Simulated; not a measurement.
# Cs2MoS4: checks on the settings of a gradient run, part 2 of 2

Aim: follow the field gradients at the nuclei of Cs2MoS4 through further changes. The cell is a structure deposited in the COD. Its positions were relaxed in an earlier run. Planned: a check of algorithm; a check of dr2_threshold with shift.

DFT, PBE, plane-wave PAW, default files, scalar-relativistic, as far as a step names no other. The steps go on from the part before.

## (3) Settings changed: scf.convergence.dr2_threshold = 1e-06, kpoints.mp_grid.shift = [0.5, 0.5, 0.5]

File input.yaml:

```yaml
crystal:
  lattice:
    - [10.0479, 0.0, 0.0]
    - [0.0, 7.2463, 0.0]
    - [0.0, 0.0, 12.783]
  atoms:
    - { symbol: Cs, position: [0.464958378, 0.25, 0.3314126468] }
    - { symbol: Cs, position: [0.035041622, 0.75, 0.8314126468] }
    - { symbol: Cs, position: [0.964958378, 0.25, 0.1685873532] }
    - { symbol: Cs, position: [0.535041622, 0.75, 0.6685873532] }
    - { symbol: Cs, position: [0.1569097053, 0.25, 0.6020749487] }
    - { symbol: Cs, position: [0.3430902947, 0.75, 0.1020749487] }
    - { symbol: Cs, position: [0.6569097053, 0.25, 0.8979250513] }
    - { symbol: Cs, position: [0.8430902947, 0.75, 0.3979250513] }
    - { symbol: Mo, position: [0.7473078662, 0.25, 0.5790640664] }
    - { symbol: Mo, position: [0.7526921338, 0.75, 0.0790640664] }
    - { symbol: Mo, position: [0.2473078662, 0.25, 0.9209359336] }
    - { symbol: Mo, position: [0.2526921338, 0.75, 0.4209359336] }
    - { symbol: S, position: [0.5307945739, 0.25, 0.6053326883] }
    - { symbol: S, position: [0.9692054261, 0.75, 0.1053326883] }
    - { symbol: S, position: [0.0307945739, 0.25, 0.8946673117] }
    - { symbol: S, position: [0.4692054261, 0.75, 0.3946673117] }
    - { symbol: S, position: [0.8354552266, 0.003897173, 0.650532463] }
    - { symbol: S, position: [0.6645447734, 0.996102827, 0.150532463] }
    - { symbol: S, position: [0.3354552266, 0.496102827, 0.849467537] }
    - { symbol: S, position: [0.1645447734, 0.503897173, 0.349467537] }
    - { symbol: S, position: [0.1645447734, 0.996102827, 0.349467537] }
    - { symbol: S, position: [0.3354552266, 0.003897173, 0.849467537] }
    - { symbol: S, position: [0.6645447734, 0.503897173, 0.150532463] }
    - { symbol: S, position: [0.8354552266, 0.496102827, 0.650532463] }
    - { symbol: S, position: [0.7923839453, 0.25, 0.4110878604] }
    - { symbol: S, position: [0.7076160547, 0.75, 0.9110878604] }
    - { symbol: S, position: [0.2923839453, 0.25, 0.0889121396] }
    - { symbol: S, position: [0.2076160547, 0.75, 0.5889121396] }
kpoints:
  mp_grid: { grid: [3, 4, 3], shift: [0.5, 0.5, 0.5] }
scf:
  occupations: { method: fermi_dirac, width: 0.02 }
  convergence: { dr2_threshold: 1.0e-06 }
hamiltonian:
  xc: pbe
  pseudopotentials: { kind: paw }
output:
  forces: true
  stress: true
  populations: true
  efg:
    quadrupole_moments_barn: { Cs: -0.00343, Mo: -0.022, S: -0.0694 }
    contact_densities: true
  write_density: true
  write_potential: true
  elf: true
  volumetric_format: npy
```

Started as:

```
> dft run input.yaml --threads 4 --pin off --max-ram 8192MiB --backend cpu --events-out ev --progress --plain --runs-dir out
```

Log:

```text
Warning: scf.convergence.dr2_threshold = 1e-6 eV is looser than this run's default, which is 1e-7 eV or tighter. The error in the forces grows as the threshold's square root, so leave the key out unless less accurate forces are enough
Warning: output.stress: scf.convergence.dr2_threshold = 1e-6 eV is looser than the 2.8e-9 eV advised for a printed stress (1e-10 eV for each atom of the cell: 28). What an SCF threshold leaves in a stress goes as its square root, and in the free energy as the threshold itself, and one threshold admits the most on a small cell: of the crystals measured, under no hybrid functional and no lock of the moments, on runs that ended without the residual-converged pass, on stresses that held no estimate of that error, the worst erred by over 100 MPa in a component at 1e-7 eV an atom and by under 5 at 1e-10. Set scf.convergence.dr2_threshold to 2.8e-9 eV or tighter. The threshold is an SCF's pass mark: one that does not reach it within its budget of iterations ends unconverged, or closes short of it on a stop that the run arms, and scf.convergence.dr2_threshold's page says what that costs each kind of run
Warning: RAYON_NUM_THREADS=4 ignored (pool sized by the plan → 4); use --threads N
Mo, Cs: output.efg is read without spin–orbit coupling, which moves field gradients at and beside such atoms by some per cent and up to a factor of two; PAW files take it under magnetization.noncollinear and magnetization.spin_orbit
Engine: dft, x86_64-unknown-linux-gnu
Pseudopotentials: kind: paw
Pseudopotential: Cs, paw, valence charge 9, recommended cutoff 420 eV (normal), Cs.paw
Pseudopotential: Mo, paw, valence charge 14, recommended cutoff 420 eV (normal), Mo.paw
Pseudopotential: S, paw, valence charge 6, recommended cutoff 420 eV (normal), S.paw
Functional definition: PBE
  parameter kappa = 0.804
  parameter beta = 0.06672455060314922
  exchange = pbe_x(kappa = kappa, mu = beta*pi^2/3)
  correlation = pbe_c(beta = beta)
Crystal: 28 atoms, lattice volume = 930.731 Å³
Basis set: ecut = 420 eV, 18231 PW (Γ), exchange–correlation on 144×100×180 points (8 copies of the dense FFT grid, shifted against one another)
Bands: 140, of which v1, the nominal top of the filled ones, is band 112 counted from 1 (111 counted from 0)
Symmetry: 8 space group operations
Space group: Pnma (ITA 62), of the structure as read, at distance tolerance 9.8e-5 Å
k-points: 8 of 36
Non-local potential: Cs, projectors of the file, l = 0: 3, l = 1: 2, l = 2: 2, l = 3: 2
Non-local potential: Mo, projectors of the file, l = 0: 3, l = 1: 2, l = 2: 2, l = 3: 1
Non-local potential: S, projectors of the file, l = 0: 2, l = 1: 2, l = 2: 2
PAW form: soft (Blöchl's): semilocal exchange-correlation on the pseudo side does not see the compensation charge
PAW one-centre angular grid: Cs, 194 points (default); XC on 64 Gauss nodes
PAW one-centre angular grid: Mo, 590 points (default); XC on 64 Gauss nodes
PAW one-centre angular grid: S, 110 points (default); XC on 64 Gauss nodes
Initial density: superposition of atomic densities (neutral atoms: chi_scale 0, normalization atom), corrected by the library's trained network
Initial wavefunctions: pseudopotential atomic-orbital guess
Functional: x = pbe(κ = 0.804, μ = 0.2195149727645171), c = pbe(β = 0.06672455060314922)
SCF iter   1: F=—  HF=-79651.738593 eV  |F-HF|=—  |Δ(HF+E_count)|=         —  Δρ=2.25e-3  dr2=1.58e-1  ethr=1.77e-3  ⟨swp⟩=6.2  Hψ=4313  notcnv=0  defer=57
preconditioner: auto → Resta (q_TF=auto, 2.152 Å⁻¹)  ε∞=4.7  [insulator: Δε(μ)=1.844 eV  Ē_g=8.425 eV  σ=0.020 eV  W_gap=1.00  n_scr=170 (ndim 8)  ℏωp=16.1 eV  f_vac=0.023  D(μ)=0.00/eV (n_scr^D=0)  ε∞_Penn≈4.7]
SCF iter   2: F=—  HF=-79651.730319 eV  |F-HF|=—  |Δ(HF+E_count)|=   8.27e-3  Δρ=2.03e-3  dr2=6.59e-2  ethr=7.03e-5  ⟨swp⟩=2.2  Hψ=2057  notcnv=0  defer=160
SCF iter   3: F=—  HF=-79651.722452 eV  |F-HF|=—  |Δ(HF+E_count)|=   7.87e-3  Δρ=7.13e-4  dr2=1.22e-2  ethr=2.94e-5  ⟨swp⟩=2.0  Hψ=1495  notcnv=0  defer=160
SCF iter   4: F=—  HF=-79651.721742 eV  |F-HF|=—  |Δ(HF+E_count)|=   7.10e-4  Δρ=2.22e-4  dr2=1.05e-3  ethr=5.44e-6  ⟨swp⟩=2.1  Hψ=1643  notcnv=0  defer=160
SCF iter   5: F=—  HF=-79651.721756 eV  |F-HF|=—  |Δ(HF+E_count)|=   1.34e-5  Δρ=1.03e-4  dr2=1.61e-4  ethr=4.68e-7  ⟨swp⟩=2.0  Hψ=1386  notcnv=0  defer=160
SCF iter   6: F=—  HF=-79651.721216 eV  |F-HF|=—  |Δ(HF+E_count)|=   5.39e-4  Δρ=3.89e-5  dr2=3.27e-5  ethr=7.21e-8  ⟨swp⟩=2.2  Hψ=1615  notcnv=0  defer=160
SCF iter   7: F=—  HF=-79651.721217 eV  |F-HF|=—  |Δ(HF+E_count)|=   1.06e-6  Δρ=1.35e-5  dr2=2.14e-6  ethr=1.46e-8  ⟨swp⟩=2.0  Hψ=1388  notcnv=0  defer=160
SCF iter   8: F=-79651.721218 eV  HF=-79651.721219 eV  |F-HF|=6.26e-7  |Δ(HF+E_count)|=   1.35e-6  Δρ=6.78e-6  dr2=9.92e-7  ethr=4.46e-10  ⟨swp⟩=19.2  Hψ=10087  notcnv=0
SCF 1 converged in 8 iterations: F = -79651.721218 eV  dr2 = 9.92e-7
SCF converged after 8 iterations
Free energy (F): -79651.721218 eV
Harris-Foulkes:  -79651.721219 eV  (|F-HF|=6.26e-7)
Internal energy: -79651.721218 eV  (E = F + TS)
E sigma→0 (E₀):  -79651.721218 eV
Fermi energy:    4.723223 eV
--- Per-component energies (eV) ---
  E_band       = -1639.729070
  E_kinetic    = 4602.348811
  E_local      = -12865.979254  (includes V_loc(G=0)·N_el)
  E_nonlocal   = 1266.556458
  E_hartree    = 4748.054665
  E_xc         = -3678.671393
  E_vxc        = -3319.936089  (∫ρ·V_xc dr)
  E_paw        = -62942.102593  (= ΣΔE_a)
  E_vpaw       = -818.829438  (= ΣTr[D̂ρ^β])
  E_aug_tail   = 0.000214  (compensation charges beyond the density's cutoff)
  E_ewald      = -10781.928125
  E_smearing   = -0.000000  (= −TS)
  E_closure    = 0.000000  (closes the sum)
  Σ components = -79651.721218   (vs F -79651.721218, Δ=0.00e0)
--- Forces (eV/Å), atoms counted from 1 ---
  atom   1  Cs    -0.00158231    -0.00000000     0.00140846
  atom   2  Cs     0.00158231    -0.00000000     0.00140846
  atom   3  Cs    -0.00158231    -0.00000000    -0.00140846
  atom   4  Cs     0.00158231     0.00000000    -0.00140846
  atom   5  Cs    -0.00129873     0.00000000    -0.00897018
  atom   6  Cs     0.00129873     0.00000000    -0.00897018
  atom   7  Cs    -0.00129873     0.00000000     0.00897018
  atom   8  Cs     0.00129873     0.00000000     0.00897018
  atom   9  Mo     0.00033888     0.00000000     0.00264796
  atom  10  Mo    -0.00033888     0.00000000     0.00264796
  atom  11  Mo     0.00033888     0.00000000    -0.00264796
  atom  12  Mo    -0.00033888    -0.00000000    -0.00264796
  atom  13  S      0.00510622     0.00000000     0.00225425
  atom  14  S     -0.00510622     0.00000000     0.00225425
  atom  15  S      0.00510622     0.00000000    -0.00225425
  atom  16  S     -0.00510622     0.00000000    -0.00225425
  atom  17  S      0.00030913     0.00300578    -0.01003573
  atom  18  S     -0.00030913    -0.00300578    -0.01003573
  atom  19  S      0.00030913    -0.00300578     0.01003573
  atom  20  S     -0.00030913     0.00300578     0.01003573
  atom  21  S     -0.00030913    -0.00300578     0.01003573
  atom  22  S      0.00030913     0.00300578     0.01003573
  atom  23  S     -0.00030913     0.00300578    -0.01003573
  atom  24  S      0.00030913    -0.00300578    -0.01003573
  atom  25  S     -0.00692353     0.00000000    -0.00169227
  atom  26  S      0.00692353     0.00000000    -0.00169227
  atom  27  S     -0.00692353     0.00000000     0.00169227
  atom  28  S      0.00692353     0.00000000     0.00169227
  max |Σ_I F_I| component: 3.47e-18 eV/Å
--- Stress (GPa, compression-positive) ---
        1.062990       0.000000       0.000000
        0.000000       0.931981       0.000000
        0.000000       0.000000       1.042889
  P = ⅓ Tr σ = 1.0126 GPa (10.126 kbar)
--- PAW observables at the nuclei: V_zz in 10²¹ V/m², potentials from the cell's mean, atoms counted from 1 ---
  atom   1  Cs V_zz =    -4.007462   η = 0.0600   by run symmetry: allowed   C_q = +0.3324 MHz
            electrostatic potential = -9373.189060 V   contact ρ = 1900602.878800 e/Å³
  atom   2  Cs V_zz =    -4.007462   η = 0.0600   by run symmetry: allowed   C_q = +0.3324 MHz
            electrostatic potential = -9373.189060 V   contact ρ = 1900602.878800 e/Å³
  atom   3  Cs V_zz =    -4.007462   η = 0.0600   by run symmetry: allowed   C_q = +0.3324 MHz
            electrostatic potential = -9373.189060 V   contact ρ = 1900602.878800 e/Å³
  atom   4  Cs V_zz =    -4.007462   η = 0.0600   by run symmetry: allowed   C_q = +0.3324 MHz
            electrostatic potential = -9373.189060 V   contact ρ = 1900602.878800 e/Å³
  atom   5  Cs V_zz =    +1.186059   η = 0.7418   by run symmetry: allowed   C_q = -0.0984 MHz
            electrostatic potential = -9372.877777 V   contact ρ = 1900601.737234 e/Å³
  atom   6  Cs V_zz =    +1.186059   η = 0.7418   by run symmetry: allowed   C_q = -0.0984 MHz
            electrostatic potential = -9372.877777 V   contact ρ = 1900601.737234 e/Å³
  atom   7  Cs V_zz =    +1.186059   η = 0.7418   by run symmetry: allowed   C_q = -0.0984 MHz
            electrostatic potential = -9372.877777 V   contact ρ = 1900601.737234 e/Å³
  atom   8  Cs V_zz =    +1.186059   η = 0.7418   by run symmetry: allowed   C_q = -0.0984 MHz
            electrostatic potential = -9372.877777 V   contact ρ = 1900601.737234 e/Å³
  atom   9  Mo V_zz =    -0.564266   η = 0.9808   by run symmetry: allowed   C_q = +0.3002 MHz
            electrostatic potential = -6345.015525 V   contact ρ = 595285.419333 e/Å³
  atom  10  Mo V_zz =    -0.564266   η = 0.9808   by run symmetry: allowed   C_q = +0.3002 MHz
            electrostatic potential = -6345.015525 V   contact ρ = 595285.419333 e/Å³
  atom  11  Mo V_zz =    -0.564266   η = 0.9808   by run symmetry: allowed   C_q = +0.3002 MHz
            electrostatic potential = -6345.015525 V   contact ρ = 595285.419333 e/Å³
  atom  12  Mo V_zz =    -0.564266   η = 0.9808   by run symmetry: allowed   C_q = +0.3002 MHz
            electrostatic potential = -6345.015525 V   contact ρ = 595285.419333 e/Å³
  atom  13  S  V_zz =    +1.220611   η = 0.0493   by run symmetry: allowed   C_q = -2.0483 MHz
            electrostatic potential = -1631.796762 V   contact ρ = 19769.000637 e/Å³
  atom  14  S  V_zz =    +1.220611   η = 0.0493   by run symmetry: allowed   C_q = -2.0483 MHz
            electrostatic potential = -1631.796762 V   contact ρ = 19769.000637 e/Å³
  atom  15  S  V_zz =    +1.220611   η = 0.0493   by run symmetry: allowed   C_q = -2.0483 MHz
            electrostatic potential = -1631.796762 V   contact ρ = 19769.000637 e/Å³
  atom  16  S  V_zz =    +1.220611   η = 0.0493   by run symmetry: allowed   C_q = -2.0483 MHz
            electrostatic potential = -1631.796762 V   contact ρ = 19769.000637 e/Å³
  atom  17  S  V_zz =    +0.801938   η = 0.4489   by run symmetry: allowed   C_q = -1.3457 MHz
            electrostatic potential = -1631.794731 V   contact ρ = 19769.275505 e/Å³
  atom  18  S  V_zz =    +0.801938   η = 0.4489   by run symmetry: allowed   C_q = -1.3457 MHz
            electrostatic potential = -1631.794731 V   contact ρ = 19769.275505 e/Å³
  atom  19  S  V_zz =    +0.801938   η = 0.4489   by run symmetry: allowed   C_q = -1.3457 MHz
            electrostatic potential = -1631.794731 V   contact ρ = 19769.275505 e/Å³
  atom  20  S  V_zz =    +0.801938   η = 0.4489   by run symmetry: allowed   C_q = -1.3457 MHz
            electrostatic potential = -1631.794731 V   contact ρ = 19769.275505 e/Å³
  atom  21  S  V_zz =    +0.801938   η = 0.4489   by run symmetry: allowed   C_q = -1.3457 MHz
            electrostatic potential = -1631.794731 V   contact ρ = 19769.275505 e/Å³
  atom  22  S  V_zz =    +0.801938   η = 0.4489   by run symmetry: allowed   C_q = -1.3457 MHz
            electrostatic potential = -1631.794731 V   contact ρ = 19769.275505 e/Å³
  atom  23  S  V_zz =    +0.801938   η = 0.4489   by run symmetry: allowed   C_q = -1.3457 MHz
            electrostatic potential = -1631.794731 V   contact ρ = 19769.275505 e/Å³
  atom  24  S  V_zz =    +0.801938   η = 0.4489   by run symmetry: allowed   C_q = -1.3457 MHz
            electrostatic potential = -1631.794731 V   contact ρ = 19769.275505 e/Å³
  atom  25  S  V_zz =    +1.240605   η = 0.4063   by run symmetry: allowed   C_q = -2.0818 MHz
            electrostatic potential = -1631.825836 V   contact ρ = 19769.003439 e/Å³
  atom  26  S  V_zz =    +1.240605   η = 0.4063   by run symmetry: allowed   C_q = -2.0818 MHz
            electrostatic potential = -1631.825836 V   contact ρ = 19769.003439 e/Å³
  atom  27  S  V_zz =    +1.240605   η = 0.4063   by run symmetry: allowed   C_q = -2.0818 MHz
            electrostatic potential = -1631.825836 V   contact ρ = 19769.003439 e/Å³
  atom  28  S  V_zz =    +1.240605   η = 0.4063   by run symmetry: allowed   C_q = -2.0818 MHz
            electrostatic potential = -1631.825836 V   contact ρ = 19769.003439 e/Å³
--- Band table (eV; the first three rows and the last of 8) ---
  k-point 0: bands = ["-56.9765", "-56.9765", "-56.9765", "-56.9765", "-31.1230", "-31.1230", "-31.1230", "-31.1230", "-31.1201", "-31.1201", "-31.1201", "-31.1201", "-31.1062", "-31.1062", "-31.1062", "-31.1061", "-16.4047", "-16.4035", "-16.4012", "-16.4011", "-16.1429", "-16.1415", "-16.1389", "-16.1368", "-7.5707", "-7.5429", "-7.5261", "-7.5091", "-7.1712", "-7.1414", "-7.0983", "-7.0698", "-7.0469", "-7.0318", "-7.0082", "-7.0049", "-6.9935", "-6.9848", "-6.9797", "-6.9757", "-3.3770", "-3.3381", "-3.3194", "-3.3131", "-3.3011", "-3.2953", "-3.2915", "-3.2867", "-3.2765", "-3.2559", "-3.2344", "-3.2298", "-3.0916", "-3.0878", "-3.0637", "-3.0612", "-3.0441", "-3.0351", "-3.0308", "-3.0211", "-3.0175", "-2.9990", "-2.9975", "-2.9886", "0.8872", "0.9654", "0.9840", "1.0372", "1.0873", "1.1014", "1.1483", "1.1743", "1.1863", "1.2241", "1.2730", "1.2858", "1.3057", "1.3195", "1.3321", "1.3396", "1.3543", "1.3691", "1.3938", "1.4127", "1.4304", "1.4801", "1.5106", "1.5363", "2.2237", "2.2592", "2.3590", "2.4276", "2.4556", "2.5179", "2.5452", "2.5888", "2.6414", "2.6471", "2.6677", "2.6891", "3.2256", "3.3129", "3.4236", "3.4472", "3.4638", "3.5079", "3.5648", "3.5777", "3.7086", "3.7248", "3.7416", "3.7769", "5.6588", "5.8023", "5.8680", "5.9081", "5.9948", "6.0165", "6.0383", "6.1714", "6.7519", "6.7973", "6.8412", "6.9239", "7.0482", "7.0856", "7.1831", "7.1981", "7.2889", "7.3364", "7.3743", "7.4177", "8.5867", "9.1475", "9.2191", "9.4004", "9.4303", "9.5351", "9.7028", "9.7394"]
[... 3 lines left out ...]
--- Löwdin populations: 28 sites ---
  site symbol       q [e]
     0     Cs      8.2382
     1     Cs      8.2382
     2     Cs      8.2382
     3     Cs      8.2382
     4     Cs      8.2325
     5     Cs      8.2325
     6     Cs      8.2325
     7     Cs      8.2325
     8     Mo     13.4293
     9     Mo     13.4293
    10     Mo     13.4293
    11     Mo     13.4293
    12      S      6.4603
    13      S      6.4603
    14      S      6.4603
    15      S      6.4603
    16      S      6.4375
    17      S      6.4375
    18      S      6.4375
    19      S      6.4375
    20      S      6.4375
    21      S      6.4375
    22      S      6.4375
    23      S      6.4375
    24      S      6.4583
    25      S      6.4583
    26      S      6.4583
    27      S      6.4583
  spilling = 0.005472 (of n_electrons = 224.000000)
```

It took 21 s on 4 threads of Intel Xeon Platinum 8488C (Sapphire Rapids), shared host; peak memory 3.2 GiB.

The run ends with gap on the mesh 1.88 eV, largest force 0.010 eV/Å, pressure 1.0 GPa.

Beside the values of step 1 (V_zz in 10²¹ V/m²):

```
site          atoms  V_zz, PBE relaxed  V_zz, new settings  η, PBE relaxed  η, new settings
 Cs1     1, 2, 3, …              -4.01               -4.01            0.06             0.06
 Cs5     5, 6, 7, …               1.19                1.19            0.74             0.74
  Mo   9, 10, 11, …              -0.56               -0.56            0.98             0.98
 S13  13, 14, 15, …               1.22                1.22            0.05             0.05
 S17  17, 18, 19, …               0.80                0.80            0.45             0.45
 S25  25, 26, 27, …               1.24                1.24            0.41             0.41
```

The sizes of the gradients above 0.15 moved by less than 0.1 % at any site. The free energy stayed within 0.1 meV/atom.

Density in a lattice plane of the grid's cell (edges 10.05 and 12.78 Å, at 0.250 of the third edge), which holds Cs and Mo and S.

Values in e/Å³, 12 rows by 10 columns:
```
1.00 1.14 4.89 4.58 0.09 0.09 1.07 0.91 0.15 0.15
0.75 0.48 0.23 0.25 0.07 0.05 0.71 0.84 0.06 0.08
0.03 0.04 0.03 0.03 0.02 0.03 0.04 0.03 0.03 0.02
0.04 0.71 0.84 0.06 0.08 0.74 0.48 0.23 0.25 0.07
0.08 1.10 0.90 0.15 0.16 0.98 1.13 4.92 4.54 0.09
0.02 0.15 0.19 0.02 0.03 0.15 0.14 0.44 0.75 0.11
0.02 0.02 0.03 0.02 0.30 0.47 0.07 0.62 0.26 0.36
0.02 0.03 0.04 0.07 1.09 0.58 0.22 0.15 0.48 0.11
0.54 0.05 0.02 0.03 0.35 0.53 0.06 0.02 0.03 0.35
0.58 0.21 0.15 0.48 0.11 0.02 0.03 0.04 0.07 1.12
0.47 0.07 0.61 0.27 0.37 0.02 0.02 0.03 0.02 0.30
0.15 0.14 0.44 0.75 0.11 0.02 0.15 0.19 0.02 0.03
```
Columns run along the first of these edges and rows up along the second, over one cell in 10 and 12 even steps from the bottom left corner. Atoms in the plane (fractional): Cs at (0.46, 0.33), Cs at (0.96, 0.17), Cs at (0.16, 0.60), Cs at (0.66, 0.90), Mo at (0.75, 0.58), Mo at (0.25, 0.92), S at (0.53, 0.61), S at (0.03, 0.89), S at (0.79, 0.41), S at (0.29, 0.09).

ELF in the same plane.

Ten even steps from '0' (0.00) to '9' (0.89):
```
997478300199897049
318477410294089059
988243110199797049
886101110027861006
000000000000000000
027861006886101110
099797049988243110
294089059318477410
199897049997378300
037861002563134651
000000023200696895
000000399970791696
000000791393399981
100000694693035301
960000089960000189
693035301100000694
393399982000000791
970691696000000399
200696895000000023
563134651037861002
```
Columns run along the first of these edges and rows up along the second, over one cell in 18 and 20 even steps from the bottom left corner. Atoms in the plane (fractional): Cs at (0.46, 0.33), Cs at (0.96, 0.17), Cs at (0.16, 0.60), Cs at (0.66, 0.90), Mo at (0.75, 0.58), Mo at (0.25, 0.92), S at (0.53, 0.61), S at (0.03, 0.89), S at (0.79, 0.41), S at (0.29, 0.09).

Both are smooth fields of the valence electrons: close to the nuclei they are not physical.

The highest ELF values outside the cores: 0.90 beside S, off the lines to its neighbours, 0.8 Å from S.

## (4) Summary of results

What follows sums up all 2 parts.

```
                                                                                              quantity                                                                value
                                                                                        state (step 1)  gap on the mesh 1.75 eV, largest force 0.011 eV/Å, pressure 1.0 GPa
                                                                      V_zz by site, step 1 (10²¹ V/m²)          Cs1 -4.01, Cs5 1.19, Mo -0.56, S13 1.22, S17 0.80, S25 1.24
                                                                           largest C_Q in size, step 1                                                 2.08 MHz, ³³S at S25
                                                    step 2 (scf.algorithm = direct_min) against step 1                                          less than 0.1 % at any site
step 3 (scf.convergence.dr2_threshold = 1e-06, kpoints.mp_grid.shift = [0.5, 0.5, 0.5]) against step 1                                          less than 0.1 % at any site
```

In words: The largest gradient sits at Cs1 (9 S at 3.44–3.71 Å). The gap, too, lacks spin–orbit coupling.

These are semilocal Kohn-Sham gaps, which aren't the measured quantity. Such gaps usually fall short of the measured ones.
